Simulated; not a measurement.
**Zr: response to strain**

Aim: deform Zr (zz strain of +2 %) and compute stress, forces and field gradients with LAPW, PAW and all-electron datasets made for the crystal.

Program: an electronic-structure code. Level of theory: DFT PBE, scalar-relativistic. These are calculated values, not measurements.

**1. The starting structure**

It takes space group P6_3/mmc (No. 194, hexagonal). The conventional cell has a = 3.232 Å, b = 3.232 Å, c = 5.147 Å, α = 90.00°, β = 90.00°, γ = 120.00°. Around Zr (site symmetry -6m2) lie 12 Zr at 3.18 to 3.23 Å.

Structure file:

```xyz
2
Lattice="3.2320 0.0000 0.0000 -1.6160 2.7990 0.0000 0.0000 0.0000 5.1470" Properties=species:S:1:pos:R:3 pbc="T T T"
Zr    0.0000    1.8660    1.2867
Zr    1.6160    0.9330    3.8602
```

Atoms are numbered in the order of the input: Zr1, Zr2.

**2. After the deformation**

Space group P6_3/mmc before, P6_3/mmc after.

**3. LAPW, all electrons**

input.yaml reads:

```yaml
crystal:
  lattice:
    - [3.2319982225, 0.0, 0.0]
    - [-1.6159991112, 2.7989925656, 0.0]
    - [0.0, 0.0, 5.24994]
  atoms:
    - { symbol: Zr, position: [0.3333333333, 0.6666666667, 0.25] }
    - { symbol: Zr, position: [0.6666666667, 0.3333333333, 0.75] }
kpoints:
  mp_grid: { grid: [13, 13, 7] }
  band_path:
    path:
      - [0.0, 0.0, 0.0]
      - [0.5, 0.0, 0.0]
      - [0.3333333333, 0.3333333333, 0.0]
      - [0.0, 0.0, 0.0]
      - [0.0, 0.0, 0.5]
      - [0.5, 0.0, 0.5]
      - [0.3333333333, 0.3333333333, 0.5]
      - [0.0, 0.0, 0.5]
      - [0.5, 0.0, 0.5]
    npoints: 5
scf:
  occupations: { method: fermi_dirac, width: 0.08 }
hamiltonian:
  xc: pbe
  pseudopotentials: { kind: all_electron, lapw: { basis_error: 0.001 } }
output:
  forces: true
  stress: true
  eigenvalues: true
```

Command:

```
$ dft run input.yaml --threads 1 --pin off --max-ram 3072MiB --backend cpu --events-out ev --progress --plain --runs-dir out
```

Output (excerpt; [...] marks lines left out):

```text
LAPW: plane waves up to 6.671 Å⁻¹, error target 1.0e-3 eV per atom; small_component_spin mean_spin; Zr in spheres of 1.610 Å, 22 of its electrons in bands, Dirac shells []
[...]
Pseudopotentials: kind: all_electron
Pseudopotential: Zr, LAPW, valence charge 22, Koelling and Harmon's equation, gaussian nucleus
Functional definition: PBE
[...]
Crystal: 2 atoms, lattice volume = 47.493 Å³
Basis set: ecut = 169.57553085986052 eV, 245 PW (Γ), exchange–correlation at level 2
Bands: 27, of which v1, the nominal top of the filled ones, is band 22 counted from 1 (21 counted from 0)
Symmetry: 24 space group operations
Space group: P63/mmc (ITA 194), of the structure as read, at distance tolerance 3.6e-5 Å
k-points: 84 of 1183
[...]
SCF iter   1: F=—  HF=-195854.411762 eV  |F-HF|=—  |Δ(HF+E_count)|=         —  Δρ=1.83e-2  dr2=1.49e-1  ethr=3.34e-4  ⟨swp⟩=2.7  Hψ=15115  notcnv=0
[...]
the basis was enlarged: its passes take 743.4 KiB over the memory plan, 1 of 1 planned eigensolver slots
[...]
SCF iter   8: F=-195854.240116 eV  HF=-195854.240116 eV  |F-HF|=6.93e-9  |Δ(HF+E_count)|=   1.19e-8  Δρ=8.92e-6  dr2=4.22e-8  ethr=8.60e-10  ⟨swp⟩=2.1  Hψ=7087  notcnv=0
[...]
NSCF: frozen V_eff on 41 k-points
SCF converged after 8 iterations
Free energy (F): -195854.240116 eV
[...]
E sigma→0 (E₀):  -195854.217491 eV
Entropy (-TS):   -0.045250 eV (-22.625 meV/atom)
Fermi energy:    15.399836 eV
[...]
--- Forces (eV/Å), atoms counted from 1 ---
  atom   1  Zr    -0.00000000    -0.00000000     0.00000000
  atom   2  Zr     0.00000000     0.00000000     0.00000000
[...]
--- Stress (GPa, compression-positive) ---
       -1.001029       0.000000       0.000000
        0.000000      -1.001029       0.000000
        0.000000       0.000000      -2.186569
  P = ⅓ Tr σ = -1.3962 GPa (-13.962 kbar)
--- Band table (eV; the first three rows and the last of 84) ---
[...]
```

Wall time 18 s (1 thread of AMD EPYC 7B13 (Zen 3), shared host); peak memory 0.41 GiB.

This run gives: pressure -1.40 GPa; no gap.

**4. PAW with frozen cores**

input.yaml reads:

```yaml
crystal:
  lattice:
    - [3.2319982225, 0.0, 0.0]
    - [-1.6159991112, 2.7989925656, 0.0]
    - [0.0, 0.0, 5.24994]
  atoms:
    - { symbol: Zr, position: [0.3333333333, 0.6666666667, 0.25] }
    - { symbol: Zr, position: [0.6666666667, 0.3333333333, 0.75] }
kpoints:
  mp_grid: { grid: [13, 13, 7] }
scf:
  occupations: { method: fermi_dirac, width: 0.08 }
hamiltonian:
  xc: pbe
  pseudopotentials: { kind: paw }
output:
  forces: true
  stress: true
  eigenvalues: true
  efg: { contact_densities: true }
```

Command:

```
$ dft run input.yaml --threads 1 --pin off --max-ram 3072MiB --backend cpu --events-out ev --progress --plain --runs-dir out
```

Output (excerpt; [...] marks lines left out):

```text
Zr: output.efg is read without spin–orbit coupling, which moves field gradients at and beside such atoms by some per cent and up to a factor of two; PAW files take it under magnetization.noncollinear and magnetization.spin_orbit
[...]
Pseudopotentials: kind: paw
Pseudopotential: Zr, paw, valence charge 12, recommended cutoff 420 eV (normal)
[... 1 set-up line as earlier in the session ...]
[...]
Crystal: 2 atoms, lattice volume = 47.493 Å³
Basis set: ecut = 420 eV, 941 PW (Γ), exchange–correlation on 48×48×72 points (8 copies of the dense FFT grid, shifted against one another)
Bands: 16, of which v1, the nominal top of the filled ones, is band 12 counted from 1 (11 counted from 0)
[... 2 set-up lines as earlier in the session ...]
k-points: 84 of 1183
[...]
  atom   1  Zr    -0.00000000    -0.00000000     0.00000000
  atom   2  Zr     0.00000000     0.00000000     0.00000000
[...]
--- Stress (GPa, compression-positive) ---
       -1.023075       0.000000       0.000000
        0.000000      -1.023075       0.000000
        0.000000       0.000000      -2.204890
  P = ⅓ Tr σ = -1.4170 GPa (-14.170 kbar)
--- PAW observables at the nuclei: V_zz in 10²¹ V/m², potentials from the cell's mean, atoms counted from 1 ---
  atom   1  Zr V_zz =    +3.069961   η = 0.0000   by run symmetry: allowed
            electrostatic potential = -5927.822974 V   contact ρ = 490536.931037 e/Å³
  atom   2  Zr V_zz =    +3.069961   η = 0.0000   by run symmetry: allowed
            electrostatic potential = -5927.822974 V   contact ρ = 490536.931037 e/Å³
--- Band table (eV; the first three rows and the last of 84) ---
  k-point 0: bands = ["-35.1667", "-35.0347", "-13.6404", "-12.8258", "-12.8258", "-12.7325", "-12.7056", "-12.7056", "8.0742", "10.6988", "14.5302", "14.5783", "14.5783", "14.6353", "15.2084", "15.2084"]
[...]
```

Run time: 3.3 s. Hardware: 1 thread of AMD EPYC 7B13 (Zen 3), shared host; peak memory 0.44 GiB.

In short: pressure -1.42 GPa; no gap; Vzz Zr1 3.07 (η = 0.00) (10²¹ V/m²).

**5. All-electron PAW on datasets made for the crystal**

Edit input.yaml of step 4 so:

```diff
@@ -14,3 +14,3 @@
   xc: pbe
-  pseudopotentials: { kind: paw }
+  pseudopotentials: { kind: all_electron, datasets: crystal }
 output:
```

Command:

```
$ dft run input.yaml --threads 1 --pin off --max-ram 3072MiB --backend cpu --events-out ev --progress --plain --runs-dir out
```

Output (excerpt; [...] marks lines left out):

```text
[...]
band count auto-derived: 21 (N_el = 24.0; filled up to band 12; 16 by the electrons, moments and atoms)
Zr: output.efg is read without spin–orbit coupling, which moves field gradients at and beside such atoms by some per cent and up to a factor of two; PAW files take it under magnetization.noncollinear and magnetization.spin_orbit
[...]
[... 1 set-up line as earlier in the session ...]
Pseudopotential: Zr, paw, valence charge 12, recommended cutoff 240 eV (normal), Koelling and Harmon's equation, gaussian nucleus
[... 1 set-up line as earlier in the session ...]
[...]
Crystal: 2 atoms, lattice volume = 47.493 Å³
Basis set: ecut = 240 eV, 391 PW (Γ), exchange–correlation on 36×36×54 points (8 copies of the dense FFT grid, shifted against one another)
Bands: 21, of which v1, the nominal top of the filled ones, is band 12 counted from 1 (11 counted from 0)
[... 1 set-up line as earlier in the session ...]
[...]
  atom   1  Zr    -0.00000000    -0.00000000     0.00000000
  atom   2  Zr     0.00000000     0.00000000     0.00000000
[...]
--- Stress (GPa, compression-positive) ---
       -1.001509       0.000000       0.000000
        0.000000      -1.001509       0.000000
        0.000000       0.000000      -2.186942
  P = ⅓ Tr σ = -1.3967 GPa (-13.967 kbar)
--- PAW observables at the nuclei: V_zz in 10²¹ V/m², potentials from the cell's mean, atoms counted from 1 ---
  atom   1  Zr V_zz =    +3.065931   η = 0.0000   by run symmetry: allowed
            electrostatic potential = -5927.819256 V   contact ρ = 490603.723226 e/Å³
  atom   2  Zr V_zz =    +3.065931   η = 0.0000   by run symmetry: allowed
            electrostatic potential = -5927.819256 V   contact ρ = 490603.723226 e/Å³
--- Band table (eV; the first three rows and the last of 84) ---
  k-point 0: bands = ["-33.4350", "-33.3029", "-11.9086", "-11.0947", "-11.0947", "-11.0007", "-10.9745", "-10.9745", "9.8060", "12.4312", "16.2623", "16.3101", "16.3101", "16.3665", "16.9401", "16.9401", "17.6574", "17.6574", "19.7850"]
[...]
```

It took 10 s on 1 thread of AMD EPYC 7B13 (Zen 3), shared host; peak memory 0.47 GiB.

In short: pressure -1.40 GPa; no gap; Vzz Zr1 3.07 (η = 0.00) (10²¹ V/m²).

**6. Side by side**

Stress (GPa, compression positive):

```csv
method,xx,yy,zz,yz,xz,xy
LAPW,-1.00,-1.00,-2.19,0.00,0.00,0.00
PAW,-1.02,-1.02,-2.20,0.00,0.00,0.00
crystal datasets,-1.00,-1.00,-2.19,0.00,0.00,0.00
```

| method | pressure (GPa) | Vzz Zr1 (10²¹ V/m²) | SCF cycles, all passes |
| --- | --- | --- | --- |
| LAPW | -1.40 | – | 8 |
| PAW | -1.42 | 3.07 | 6 |
| crystal datasets | -1.40 | 3.07 | 7 |

**7. Summary of results**

| quantity | value |
| --- | --- |
| pressure | LAPW -1.40, PAW -1.42, crystal datasets -1.40 GPa |
| largest shear or deviatoric stress (LAPW) | 0.79 GPa |

In words: The largest part of the stress beyond the pressure is 0.79 GPa in size, in the zz component; the atoms are carried along and not relaxed. No run of the undeformed cell stands beside it, so the pressure holds what the given cell had before the change. PAW: stress within 0.02 GPa of LAPW. Crystal datasets: stress within 0.01 GPa of LAPW.
